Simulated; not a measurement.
# HfN: the γ surface of a lattice plane, part 3 of 3

A grid of calculations on HfN (P6_3/mmc, No. 194; 8 atoms in the cell), to see where the energy is lowest and how it rises around there.

DFT PBEsol, scalar-relativistic, plane waves, PAW. Earlier steps stand in the parts before.

## 14. All points together

30 points were computed, 113 more follow by symmetry, and 1 have no value (skipped by design, atoms too close, or no result). Energies in mJ/m², from the perfect crystal:

| slide along a2 ↓, slide along a1 → | 0/12 | 1/12 | 2/12 | 3/12 | 4/12 | 5/12 | 6/12 | 7/12 | 8/12 | 9/12 | 10/12 | 11/12 |
| --- | --- | --- | --- | --- | --- | --- | --- | --- | --- | --- | --- | --- |
| 11/12 | 386 | 386 | 1544 | 4000 | 7483 | 11123 | 13539 | 13539 | 11123 | 7483 | 4000 | 1544 |
| 10/12 | 1609 | 888 | 1609 | 4000 | 8015 | 13058 | 17602 | 19471 | 17602 | 13058 | 8015 | 4000 |
| 9/12 | 3647 | 1850 | 1850 | 3647 | 7483 | 13058 | 19279 | 23609 | 23609 | 19279 | 13058 | 7483 |
| 8/12 | 6103 | 3145 | 2258 | 3145 | 6103 | 11123 | 17602 | 23609 | – | 23609 | 17602 | 11123 |
| 7/12 | 8139 | 4370 | 2605 | 2605 | 4370 | 8139 | 13539 | 19471 | 23609 | 23609 | 19471 | 13539 |
| 6/12 | 8941 | 5122 | 2810 | 2106 | 2810 | 5122 | 8941 | 13539 | 17602 | 19279 | 17602 | 13539 |
| 5/12 | 8139 | 5122 | 2892 | 1838 | 1838 | 2892 | 5122 | 8139 | 11123 | 13058 | 13058 | 11123 |
| 4/12 | 6103 | 4370 | 2810 | 1838 | 1535 | 1838 | 2810 | 4370 | 6103 | 7483 | 8015 | 7483 |
| 3/12 | 3647 | 3145 | 2605 | 2106 | 1838 | 1838 | 2106 | 2605 | 3145 | 3647 | 4000 | 4000 |
| 2/12 | 1609 | 1850 | 2258 | 2605 | 2810 | 2892 | 2810 | 2605 | 2258 | 1850 | 1609 | 1544 |
| 1/12 | 386 | 888 | 1850 | 3145 | 4370 | 5122 | 5122 | 4370 | 3145 | 1850 | 888 | 386 |
| 0/12 | 0 | 386 | 1609 | 3647 | 6103 | 8139 | 8941 | 8139 | 6103 | 3647 | 1609 | 386 |

The pressure (GPa) at each point:

| slide along a2 ↓, slide along a1 → | 0/12 | 1/12 | 2/12 | 3/12 | 4/12 | 5/12 | 6/12 | 7/12 | 8/12 | 9/12 | 10/12 | 11/12 |
| --- | --- | --- | --- | --- | --- | --- | --- | --- | --- | --- | --- | --- |
| 11/12 | 1.2 | 1.2 | 5.3 | 12.4 | 20.3 | 27.4 | 31.9 | 31.9 | 27.4 | 20.3 | 12.4 | 5.3 |
| 10/12 | 5.4 | 2.7 | 5.4 | 12.4 | 21.4 | 31.4 | 39.8 | 43.2 | 39.8 | 31.4 | 21.4 | 12.4 |
| 9/12 | 11.2 | 5.5 | 5.5 | 11.2 | 20.3 | 31.4 | 42.9 | 50.0 | 50.0 | 42.9 | 31.4 | 20.3 |
| 8/12 | 16.8 | 9.1 | 5.8 | 9.1 | 16.8 | 27.4 | 39.8 | 50.0 | – | 50.0 | 39.8 | 27.4 |
| 7/12 | 21.0 | 12.1 | 6.5 | 6.5 | 12.1 | 21.0 | 31.9 | 43.2 | 50.0 | 50.0 | 43.2 | 31.9 |
| 6/12 | 22.4 | 13.9 | 7.3 | 4.8 | 7.3 | 13.9 | 22.4 | 31.9 | 39.8 | 42.9 | 39.8 | 31.9 |
| 5/12 | 21.0 | 13.9 | 7.7 | 4.1 | 4.1 | 7.7 | 13.9 | 21.0 | 27.4 | 31.4 | 31.4 | 27.4 |
| 4/12 | 16.8 | 12.1 | 7.3 | 4.1 | 3.1 | 4.1 | 7.3 | 12.1 | 16.8 | 20.3 | 21.4 | 20.3 |
| 3/12 | 11.2 | 9.1 | 6.5 | 4.8 | 4.1 | 4.1 | 4.8 | 6.5 | 9.1 | 11.2 | 12.4 | 12.4 |
| 2/12 | 5.4 | 5.5 | 5.8 | 6.5 | 7.3 | 7.7 | 7.3 | 6.5 | 5.8 | 5.5 | 5.4 | 5.3 |
| 1/12 | 1.2 | 2.7 | 5.5 | 9.1 | 12.1 | 13.9 | 13.9 | 12.1 | 9.1 | 5.5 | 2.7 | 1.2 |
| 0/12 | 0.0 | 1.2 | 5.4 | 11.2 | 16.8 | 21.0 | 22.4 | 21.0 | 16.8 | 11.2 | 5.4 | 1.2 |

## 15. Results

What follows sums up all 3 parts. Changes of volume or cell count from the first structure of part 1.

| quantity | value |
| --- | --- |
| relaxed cell | a = 3.127 Å, b = 3.127 Å, c = 5.385 Å, α = 90.00°, β = 90.00°, γ = 120.00° |
| space group (0.01 Å) | P6_3/mmc (No. 194) |
| volume | 11.40 Å³/atom |
| lowest point | (0/12, 0/12) of the map's two axes, 0 mJ/m² |
| highest computed point (blank points may lie higher) | (7/12, 8/12) of the map's two axes, 23609 mJ/m² above the lowest |
| pressure (GPa) | 0.0 at (0/12, 0/12) of the map's two axes to 50.0 at (7/12, 8/12) of the map's two axes; 0.0 at the lowest point |
| time for all points | 18 min on 4 threads, shared host |

The relaxed volume is 1.0 % smaller than at the start. The lowest computed point is at (0/12, 0/12) of the map's two axes, which is the perfect crystal itself. The highest computed point, (7/12, 8/12) of the map's two axes, lies 23609 mJ/m² above the lowest. The cutoff or the k-mesh is coarse on purpose, so the map is rough. The runs treat Hf without spin-orbit coupling. The settings are coarse, so take the values as rough. Where forces pass 15 eV/Å atoms stand far too close, the PAW spheres overlap strongly and those numbers are rough.

Hardware used for the timed run behind this: 4 threads of Arm Neoverse V2. The machine was shared, and the program was a development build.
